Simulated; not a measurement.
# ZnO: N on a O site

What does N on a O site do to the electrons of ZnO (P4_2/mnm host)? The defect is relaxed in a supercell and its densities are compared with the perfect crystal's.

Computed with an electronic-structure code (DFT PBE, scalar-relativistic, plane waves, PAW, unless a step's input says otherwise).

### Step 1. The system as given

It takes space group P4_2/mnm (No. 136, tetragonal). The conventional cell has a = 5.518 Å, b = 5.518 Å, c = 3.259 Å, α = 90.00°, β = 90.00°, γ = 90.00°. Around Zn (site symmetry m2m) lie 4 O at 1.94 to 2.01 Å. O (site symmetry m2m) has 4 Zn at 1.94 to 2.01 Å in its first shell of neighbours.

Coordinates:

```xyz
64
Lattice="5.5176 5.5176 -3.2588 -5.5176 5.5176 3.2588 5.5176 -5.5176 9.7763" Properties=species:S:1:pos:R:3 pbc="T T T"
Zn    1.0040    1.0040    1.6294
Zn    1.0040    1.0040    4.8882
Zn    1.0040    6.5216    1.6294
Zn    1.0040    1.0040    8.1469
Zn    1.0040    1.0040   11.4057
Zn    1.0040    6.5216    4.8882
Zn    6.5216    1.0040    4.8882
Zn    6.5216    1.0040    8.1469
Zn    4.5135    4.5135    1.6294
Zn    4.5135    4.5135    4.8882
Zn   -1.0040    4.5135    4.8882
Zn    4.5135    4.5135    8.1470
Zn    4.5135    4.5135   -1.6294
Zn    4.5135   -1.0040    4.8882
Zn    4.5135   -1.0040    8.1470
Zn   -1.0040    4.5135    1.6294
Zn   -1.7547    7.2723    3.2588
Zn    3.7628    1.7547    3.2588
Zn   -1.7547    1.7547    3.2588
Zn    3.7628    1.7547    6.5176
Zn    3.7628    1.7547    9.7763
Zn   -1.7547    1.7547    6.5176
Zn   -1.7547    1.7547    9.7763
Zn    3.7628   -3.7628    9.7763
Zn    1.7547    3.7628    0.0000
Zn    1.7547    3.7628    3.2588
Zn   -3.7628    3.7628    3.2588
Zn    1.7547    3.7628    6.5176
Zn    7.2723   -1.7547    6.5176
Zn    1.7547   -1.7547    3.2588
Zn    1.7547   -1.7547    6.5176
Zn    1.7547   -1.7547    9.7763
O     4.5092    1.0083    1.6294
O     4.5092    1.0083    4.8882
O    -1.0083    1.0083    4.8882
O     4.5092    1.0083    8.1469
O    -1.0083    6.5259    1.6294
O    -1.0083    1.0083    8.1469
O     4.5092   -4.5092    8.1469
O    -1.0083    1.0083    1.6294
O     1.0083    4.5092    1.6294
O     1.0083    4.5092    4.8882
O    -4.5092    4.5092    4.8882
O     1.0083    4.5092    8.1469
O     6.5259   -1.0083    8.1469
O     1.0083   -1.0083    4.8882
O     1.0083   -1.0083    8.1469
O     1.0083   -1.0083   11.4057
O     3.7671    3.7671    0.0000
O     3.7671    3.7671    3.2588
O    -1.7504    3.7671    3.2588
O     3.7671    3.7671    6.5176
O     3.7671    3.7671    9.7763
O    -1.7504    3.7671    6.5176
O     3.7671   -1.7504    6.5176
O     3.7671   -1.7504    9.7763
O     1.7504    1.7504    0.0000
O     1.7504    1.7504    3.2588
O     1.7504    7.2680    0.0000
O     1.7504    1.7504    6.5176
O     1.7504    1.7504    9.7763
O     1.7504    7.2680    3.2588
O     7.2680    1.7504    3.2588
O     7.2680    1.7504    6.5176
```

The runs take a perfect supercell of 64 atoms; the defect goes to fractional position (0.500, 0.012, 0.329).

### Step 2. The perfect supercell

File input.yaml:

```yaml
crystal:
  lattice:
    - [5.51757, 5.51757, -3.258779]
    - [-5.51757, 5.51757, 3.258779]
    - [5.51757, -5.51757, 9.776337]
  atoms:
    - { symbol: Zn, position: [0.181973, 0.170493, 0.170493] }
    - { symbol: Zn, position: [0.181973, 0.420493, 0.420493] }
    - { symbol: Zn, position: [0.681973, 0.670493, 0.170493] }
    - { symbol: Zn, position: [0.181973, 0.670493, 0.670493] }
    - { symbol: Zn, position: [0.181973, 0.920493, 0.920493] }
    - { symbol: Zn, position: [0.681973, 0.920493, 0.420493] }
    - { symbol: Zn, position: [0.681973, 0.170493, 0.670493] }
    - { symbol: Zn, position: [0.681973, 0.420493, 0.920493] }
    - { symbol: Zn, position: [0.818027, 0.329507, 0.329507] }
    - { symbol: Zn, position: [0.818027, 0.579507, 0.579507] }
    - { symbol: Zn, position: [0.318027, 0.829507, 0.329507] }
    - { symbol: Zn, position: [0.818027, 0.829507, 0.829507] }
    - { symbol: Zn, position: [0.818027, 0.079507, 0.079507] }
    - { symbol: Zn, position: [0.318027, 0.079507, 0.579507] }
    - { symbol: Zn, position: [0.318027, 0.329507, 0.829507] }
    - { symbol: Zn, position: [0.318027, 0.579507, 0.079507] }
    - { symbol: Zn, position: [0.5, 0.988521, 0.170493] }
    - { symbol: Zn, position: [0.5, 0.238521, 0.420493] }
    - { symbol: Zn, position: [0.0, 0.488521, 0.170493] }
    - { symbol: Zn, position: [0.5, 0.488521, 0.670493] }
    - { symbol: Zn, position: [0.5, 0.738521, 0.920493] }
    - { symbol: Zn, position: [0.0, 0.738521, 0.420493] }
    - { symbol: Zn, position: [0.0, 0.988521, 0.670493] }
    - { symbol: Zn, position: [0.0, 0.238521, 0.920493] }
    - { symbol: Zn, position: [0.5, 0.261479, 0.079507] }
    - { symbol: Zn, position: [0.5, 0.511479, 0.329507] }
    - { symbol: Zn, position: [0.0, 0.761479, 0.079507] }
    - { symbol: Zn, position: [0.5, 0.761479, 0.579507] }
    - { symbol: Zn, position: [0.5, 0.011479, 0.829507] }
    - { symbol: Zn, position: [0.0, 0.011479, 0.329507] }
    - { symbol: Zn, position: [0.0, 0.261479, 0.579507] }
    - { symbol: Zn, position: [0.0, 0.511479, 0.829507] }
    - { symbol: O, position: [0.5, 0.012064, 0.329312] }
    - { symbol: O, position: [0.5, 0.262064, 0.579312] }
    - { symbol: O, position: [0.0, 0.512064, 0.329312] }
    - { symbol: O, position: [0.5, 0.512064, 0.829312] }
    - { symbol: O, position: [0.5, 0.762064, 0.079312] }
    - { symbol: O, position: [0.0, 0.762064, 0.579312] }
    - { symbol: O, position: [0.0, 0.012064, 0.829312] }
    - { symbol: O, position: [0.0, 0.262064, 0.079312] }
    - { symbol: O, position: [0.5, 0.487936, 0.170688] }
    - { symbol: O, position: [0.5, 0.737936, 0.420688] }
    - { symbol: O, position: [0.0, 0.987936, 0.170688] }
    - { symbol: O, position: [0.5, 0.987936, 0.670688] }
    - { symbol: O, position: [0.5, 0.237936, 0.920688] }
    - { symbol: O, position: [0.0, 0.237936, 0.420688] }
    - { symbol: O, position: [0.0, 0.487936, 0.670688] }
    - { symbol: O, position: [0.0, 0.737936, 0.920688] }
    - { symbol: O, position: [0.682753, 0.170688, 0.170688] }
    - { symbol: O, position: [0.682753, 0.420688, 0.420688] }
    - { symbol: O, position: [0.182753, 0.670688, 0.170688] }
    - { symbol: O, position: [0.682753, 0.670688, 0.670688] }
    - { symbol: O, position: [0.682753, 0.920688, 0.920688] }
    - { symbol: O, position: [0.182753, 0.920688, 0.420688] }
    - { symbol: O, position: [0.182753, 0.170688, 0.670688] }
    - { symbol: O, position: [0.182753, 0.420688, 0.920688] }
    - { symbol: O, position: [0.317247, 0.079312, 0.079312] }
    - { symbol: O, position: [0.317247, 0.329312, 0.329312] }
    - { symbol: O, position: [0.817247, 0.579312, 0.079312] }
    - { symbol: O, position: [0.317247, 0.579312, 0.579312] }
    - { symbol: O, position: [0.317247, 0.829312, 0.829312] }
    - { symbol: O, position: [0.817247, 0.829312, 0.329312] }
    - { symbol: O, position: [0.817247, 0.079312, 0.579312] }
    - { symbol: O, position: [0.817247, 0.329312, 0.829312] }
basis:
  ecutwfc: 420
  fft_grid_basis: typed
kpoints:
  mp_grid: { grid: [2, 2, 2] }
hamiltonian:
  xc: pbe
  pseudopotentials: { kind: paw }
scf:
  occupations: { method: gaussian, width: 0.05 }
output:
  forces: true
  stress: false
  eigenvalues: true
  bader: false
  write_density: true
  volumetric_format: npy
```

Started as:

```bash
$ dft run input.yaml --threads 8 --pin off --max-ram 16384MiB --backend cpu --events-out ev --progress --plain --runs-dir out
```

Log, shortened:

```text
Warning: the atoms were moved onto the symmetric positions of the space group found under crystal.symmetry.tolerance 1.0e-5 (fractional; no operation is sought that the atoms, as they stand in a round, miss by more than twice it, and no atom is moved by as much as it), and the run uses [...]
Warning: RAYON_NUM_THREADS=8 ignored (pool sized by the plan → 8); use --threads N
[...]
Pseudopotentials: kind: paw
Pseudopotential: Zn, paw, valence charge 12, recommended cutoff 420 eV (normal), Zn.paw
Pseudopotential: O, paw, valence charge 6, recommended cutoff 420 eV (normal), O.paw
Functional definition: PBE
[...]
Crystal: 64 atoms, lattice volume = 793.671 Å³
Basis set: ecut = 420 eV, 15551 PW (Γ), exchange–correlation on 120×120×180 points (8 copies of the dense FFT grid, shifted against one another)
[...]
SCF iter   1: F=—  HF=-124377.127198 eV  |F-HF|=—  |Δ(HF+E_count)|=         —  Δρ=1.41e-3  dr2=8.49e-3  ethr=1.77e-3  ⟨swp⟩=6.0  Hψ=8126  notcnv=0  defer=13
[...]
SCF iter   8: F=-124377.141695 eV  HF=-124377.141695 eV  |F-HF|=5.84e-9  |Δ(HF+E_count)|=   3.29e-7  Δρ=2.17e-6  dr2=3.69e-8  ethr=1.74e-11  ⟨swp⟩=9.2  Hψ=8410  notcnv=0
[...]
SCF converged after 8 iterations
Free energy (F): -124377.141695 eV
[...]
E sigma→0 (E₀):  -124377.141695 eV
Fermi energy:    7.186494 eV
[...]
--- Forces (eV/Å), atoms counted from 1 ---
  atom   1  Zn     0.02499050     0.02510338    -0.00017071
  atom   2  Zn     0.02499050     0.02510338    -0.00017071
  atom   3  Zn     0.02499050     0.02510338    -0.00017071
  atom   4  Zn     0.02499050     0.02510338    -0.00017071
  atom   5  Zn     0.02499050     0.02510338    -0.00017071
  atom   6  Zn     0.02499050     0.02510338    -0.00017071
  atom   7  Zn     0.02499050     0.02510338    -0.00017071
  atom   8  Zn     0.02499050     0.02510338    -0.00017071
[...]
--- Band table (eV; the first three rows and the last of 6) ---
[...]
```

Run time: 21 s. Hardware: 8 threads of Arm Neoverse V1, shared host; peak memory 7.3 GiB.

### Step 3. Relaxing the defect cell

Atoms within 3.2 Å of the site are nudged at random by about 0.03 Å, and the nearest get small starting moments, so that symmetry and spin can break.

input.yaml, as its differences from that of step 2:

```diff
@@ -11,3 +11,3 @@
     - { symbol: Zn, position: [0.181973, 0.920493, 0.920493] }
-    - { symbol: Zn, position: [0.681973, 0.920493, 0.420493] }
+    - { symbol: Zn, position: [0.6823895865, 0.9197191613, 0.4230022383], spin: 0.5 }
     - { symbol: Zn, position: [0.681973, 0.170493, 0.670493] }
@@ -16,3 +16,3 @@
     - { symbol: Zn, position: [0.818027, 0.579507, 0.579507] }
-    - { symbol: Zn, position: [0.318027, 0.829507, 0.329507] }
+    - { symbol: Zn, position: [0.3197505871, 0.8355440238, 0.3307339537], spin: 0.5 }
     - { symbol: Zn, position: [0.818027, 0.829507, 0.829507] }
@@ -22,4 +22,4 @@
     - { symbol: Zn, position: [0.318027, 0.579507, 0.079507] }
-    - { symbol: Zn, position: [0.5, 0.988521, 0.170493] }
-    - { symbol: Zn, position: [0.5, 0.238521, 0.420493] }
+    - { symbol: Zn, position: [0.5000167993, 0.98627978, 0.1743247369], spin: 0.5 }
+    - { symbol: Zn, position: [0.4998206093, 0.2423799887, 0.4241604357], spin: 0.5 }
     - { symbol: Zn, position: [0.0, 0.488521, 0.170493] }
@@ -38,3 +38,3 @@
     - { symbol: Zn, position: [0.0, 0.511479, 0.829507] }
-    - { symbol: O, position: [0.5, 0.012064, 0.329312] }
+    - { symbol: "N", position: [0.5004504771, 0.010944331, 0.3341716647], spin: 0.5 }
     - { symbol: O, position: [0.5, 0.262064, 0.579312] }
@@ -47,3 +47,3 @@
     - { symbol: O, position: [0.5, 0.487936, 0.170688] }
-    - { symbol: O, position: [0.5, 0.737936, 0.420688] }
+    - { symbol: O, position: [0.5033932269, 0.7408002588, 0.4249290182] }
     - { symbol: O, position: [0.0, 0.987936, 0.170688] }
@@ -70,2 +70,4 @@
     - { symbol: O, position: [0.817247, 0.329312, 0.829312] }
+magnetization:
+  spin_polarized: true
 basis:
@@ -83,5 +85,10 @@
   stress: false
-  eigenvalues: true
+  eigenvalues: false
   bader: false
-  write_density: true
+  write_density: false
   volumetric_format: npy
+  populations: true
+relax:
+  adjacent_minimum: "off"
+  max_steps: 30
+  f_tol: 0.05
```

Started as:

```bash
$ dft run input.yaml --threads 8 --pin off --max-ram 16384MiB --backend cpu --events-out ev --progress --plain --runs-dir out
```

Log:

```text
settings of this run that can trade accuracy for cost: output.eigenvalues: false. Do not mix this run's numbers with those of runs without the same settings; the input reference describes each key
Warning: RAYON_NUM_THREADS=8 ignored (pool sized by the plan → 8); use --threads N
Engine: dft, aarch64-unknown-linux-gnu
[... 2 set-up lines as earlier in the session ...]
Pseudopotential: N, paw, valence charge 5, recommended cutoff 420 eV (normal), N.paw
[... 2 set-up lines as earlier in the session ...]
  parameter kappa = 0.804
  parameter beta = 0.06672455060314922
  exchange = pbe_x(kappa = kappa, mu = beta*pi^2/3)
  correlation = pbe_c(beta = beta)
Crystal: 64 atoms, lattice volume = 793.671 Å³
Basis set: ecut = 420 eV, 15551 PW (Γ), exchange–correlation on 120×120×180 points (8 copies of the dense FFT grid, shifted against one another)
Bands: 353, of which v1, the nominal top of the filled ones, is band 288 counted from 1 (287 counted from 0)
Symmetry: 1 space group operations
Space group: P1 (ITA 1), of the structure as read, at distance tolerance 9.3e-5 Å
Magnetic group: BNS 1.1 (UNI 1), of the structure as read, at distance tolerance 9.3e-5 Å
k-points: 8
Non-local potential: Zn, projectors of the file, l = 0: 2, l = 1: 2, l = 2: 3, l = 3: 1
Non-local potential: N, projectors of the file, l = 0: 2, l = 1: 2, l = 2: 1
Non-local potential: O, projectors of the file, l = 0: 2, l = 1: 2, l = 2: 1
PAW form: soft (Blöchl's): semilocal exchange-correlation on the pseudo side does not see the compensation charge
PAW one-centre angular grid: Zn, 590 points (default); XC on 64 Gauss nodes
PAW one-centre angular grid: N, 110 points (default); XC on 64 Gauss nodes
PAW one-centre angular grid: O, 110 points (default); XC on 64 Gauss nodes
Initial density: superposition of atomic densities (chi_scale 0.1, normalization cell, long waves kept (reshape's long-wave potential 0.23 eV rms))
Starting moments: Σ|m| = 2.5 μB on 5 of 64 sites
Initial wavefunctions: pseudopotential atomic-orbital guess
Functional: x = pbe(κ = 0.804, μ = 0.2195149727645171), c = pbe(β = 0.06672455060314922)
SCF iter   1: F=—  HF=-124208.255438 eV  |F-HF|=—  |Δ(HF+E_count)|=         —  Δρ=5.85e-2 (↑4.71e-2 ↓5.85e-2)  dr2=5.56e1  dr2_m=2.07e0  M=0.020 μB ∫|m|=0.211 μB  β_m=0.30  ethr=3.10e-3  ⟨swp⟩=5.9  Hψ=20419  notcnv=0  defer=10
preconditioner: auto → Resta (q_TF=auto, 2.586 Å⁻¹)  ε∞=6.3  [insulator: Δε(μ)=0.082 eV  Ē_g=13.787 eV  σ=0.050 eV  W_gap=0.51  n_scr=238 (ndim 8)  ℏωp=31.6 eV  f_vac=0.004  D(μ)=9.02/eV (n_scr^D=32)  ε∞_Penn≈6.3]
spin=Collinear: Resta preconditioning applied to the charge; magnetization (m = ρ↑ − ρ↓) channel mixes plain (no charge-response kernel on spin).
SCF iter   2: F=—  HF=-124196.054732 eV  |F-HF|=—  |Δ(HF+E_count)|=    1.22e1  Δρ=3.12e-2 (↑2.52e-2 ↓3.12e-2)  dr2=1.63e1  dr2_m=9.27e-1  M=0.385 μB ∫|m|=0.427 μB  β_m=0.30  ethr=3.10e-3  ⟨swp⟩=2.0  Hψ=10686  notcnv=0  defer=962
preconditioner: auto → Kerker (q_TF=auto, 2.586 Å⁻¹)  [metal: Δε(μ)=0.006 eV  Ē_g=13.206 eV  σ=0.050 eV  W_gap=0.06  n_scr=238 (ndim 8)  ℏωp=31.6 eV  f_vac=0.006  D(μ)=11.16/eV (n_scr^D=44)]
spin=Collinear: Kerker preconditioning applied to the charge; magnetization (m = ρ↑ − ρ↓) channel mixes plain (no charge-response kernel on spin).
SCF iter   3: F=—  HF=-124192.212464 eV  |F-HF|=—  |Δ(HF+E_count)|=    3.84e0  Δρ=1.30e-2 (↑1.15e-2 ↓1.30e-2)  dr2=3.04e0  dr2_m=3.69e-1  M=0.999 μB ∫|m|=1.010 μB  β_m=0.30  ethr=2.84e-3  ⟨swp⟩=3.0  Hψ=10686  notcnv=0  defer=962
SCF iter   4: F=—  HF=-124191.345826 eV  |F-HF|=—  |Δ(HF+E_count)|=   8.67e-1  Δρ=7.74e-3 (↑6.74e-3 ↓7.74e-3)  dr2=9.67e-1  dr2_m=1.85e-1  M=0.961 μB ∫|m|=0.976 μB  β_m=0.30  ethr=5.28e-4  ⟨swp⟩=2.0  Hψ=8876  notcnv=0  defer=962
[... 160 lines left out ...]
    - { symbol: O, position: [0.4996988592438463, 0.486917554053351, 0.17069832665287543] }
    - { symbol: O, position: [0.49992030329070103, 0.742170383385717, 0.41907099917537083] }
    - { symbol: O, position: [0.0011657917171968846, 0.9870858655312044, 0.17157380978580652] }
    - { symbol: O, position: [0.5000011721257285, 0.989774795066051, 0.6708259407557611] }
    - { symbol: O, position: [0.4999208588260657, 0.23813797804530867, 0.921263211556412] }
    - { symbol: O, position: [-0.0008630743503956761, 0.23682499836756638, 0.4211397041890284] }
    - { symbol: O, position: [-0.0002066072222238341, 0.48807060787879564, 0.6710040020980803] }
    - { symbol: O, position: [-0.0006230271110234387, 0.7377747198534315, 0.920840737821131] }
    - { symbol: O, position: [0.6822896258160533, 0.16795795261147584, 0.16997210753431294] }
    - { symbol: O, position: [0.6810008835991439, 0.4230580528037681, 0.42143046288255004] }
    - { symbol: O, position: [0.18082020032706475, 0.667450170642897, 0.17107390297711192] }
    - { symbol: O, position: [0.6818413076737853, 0.6740022185919122, 0.6700136456897884] }
    - { symbol: O, position: [0.6831551577021245, 0.921363935535258, 0.9206750099440093] }
    - { symbol: O, position: [0.18141898173651852, 0.9181035093867232, 0.4215684461572442] }
    - { symbol: O, position: [0.183246848710414, 0.17091486187579807, 0.671147262555963] }
    - { symbol: O, position: [0.18285402219976196, 0.42074837086035877, 0.9210292437767158] }
    - { symbol: O, position: [0.3186518671741733, 0.0774228436661318, 0.07972757357128912] }
    - { symbol: O, position: [0.318432823869349, 0.33218514231290736, 0.33102602490052474] }
    - { symbol: O, position: [0.8171948822779501, 0.5780267842265249, 0.07983317814956713] }
    - { symbol: O, position: [0.31771598905376597, 0.5818142600273073, 0.5785343022328061] }
    - { symbol: O, position: [0.31809568404838107, 0.8293363315637169, 0.8294848287978289] }
    - { symbol: O, position: [0.8179665965876506, 0.8273366274847769, 0.33040201159386134] }
    - { symbol: O, position: [0.8187614709315311, 0.07824259448628462, 0.5809362514914923] }
    - { symbol: O, position: [0.8181595194759791, 0.3287647648643824, 0.8301982995829434] }
--- Löwdin populations: 64 sites ---
  site symbol       q [e]    m [muB]
     0     Zn     10.5722     0.0004
     1     Zn     10.5701     0.0013
     2     Zn     10.5706     0.0012
     3     Zn     10.5708     0.0008
     4     Zn     10.5695     0.0017
     5     Zn     10.5632     0.0246
     6     Zn     10.5707     0.0011
     7     Zn     10.5710     0.0003
     8     Zn     10.5718     0.0004
     9     Zn     10.5700     0.0012
    10     Zn     10.5663     0.0231
    11     Zn     10.5709     0.0008
    12     Zn     10.5696     0.0016
    13     Zn     10.5708     0.0012
    14     Zn     10.5707     0.0004
    15     Zn     10.5708     0.0010
    16     Zn     10.5633     0.0277
    17     Zn     10.5658     0.0254
    18     Zn     10.5698     0.0008
    19     Zn     10.5687     0.0012
    20     Zn     10.5683     0.0014
    21     Zn     10.5663     0.0021
    22     Zn     10.5681     0.0014
    23     Zn     10.5712     0.0003
    24     Zn     10.5683     0.0016
    25     Zn     10.5634     0.0064
    26     Zn     10.5724     0.0005
    27     Zn     10.5660     0.0055
    28     Zn     10.5704     0.0006
    29     Zn     10.5731     0.0007
    30     Zn     10.5725     0.0004
    31     Zn     10.5717     0.0003
    32      N      6.4949     0.4174
    33      O      7.2530     0.0130
    34      O      7.2558     0.0062
    35      O      7.2563     0.0036
    36      O      7.2533     0.0137
    37      O      7.2575     0.0050
    38      O      7.2564     0.0053
    39      O      7.2554     0.0051
    40      O      7.2570     0.0049
    41      O      7.2172     0.1074
    42      O      7.2557     0.0018
    43      O      7.2572     0.0056
    44      O      7.2567     0.0038
    45      O      7.2552     0.0022
    46      O      7.2556     0.0023
    47      O      7.2560     0.0022
    48      O      7.2469     0.0277
    49      O      7.2455     0.0308
    50      O      7.2549     0.0077
    51      O      7.2543     0.0079
    52      O      7.2565     0.0033
    53      O      7.2528     0.0131
    54      O      7.2572     0.0031
    55      O      7.2576     0.0012
    56      O      7.2464     0.0296
    57      O      7.2446     0.0326
    58      O      7.2572     0.0021
    59      O      7.2542     0.0074
    60      O      7.2567     0.0032
    61      O      7.2536     0.0128
    62      O      7.2537     0.0117
    63      O      7.2571     0.0014
  spilling = 0.009460 (of n_electrons = 575.000000)
settings of this run that can trade accuracy for cost: output.eigenvalues: false. Do not mix this run's numbers with those of runs without the same settings; the input reference describes each key
```

Wall time 5.8 min (8 threads of Arm Neoverse V1, shared host); peak memory 10 GiB.

```
step  energy from step 1 (eV)  largest force component (eV/Å)
   1                    0.000                           0.931
   2                   -0.083                           0.610
   3                   -0.140                           0.083
   4                   -0.145                           0.032
```

(Continued in part 2 of 3.)
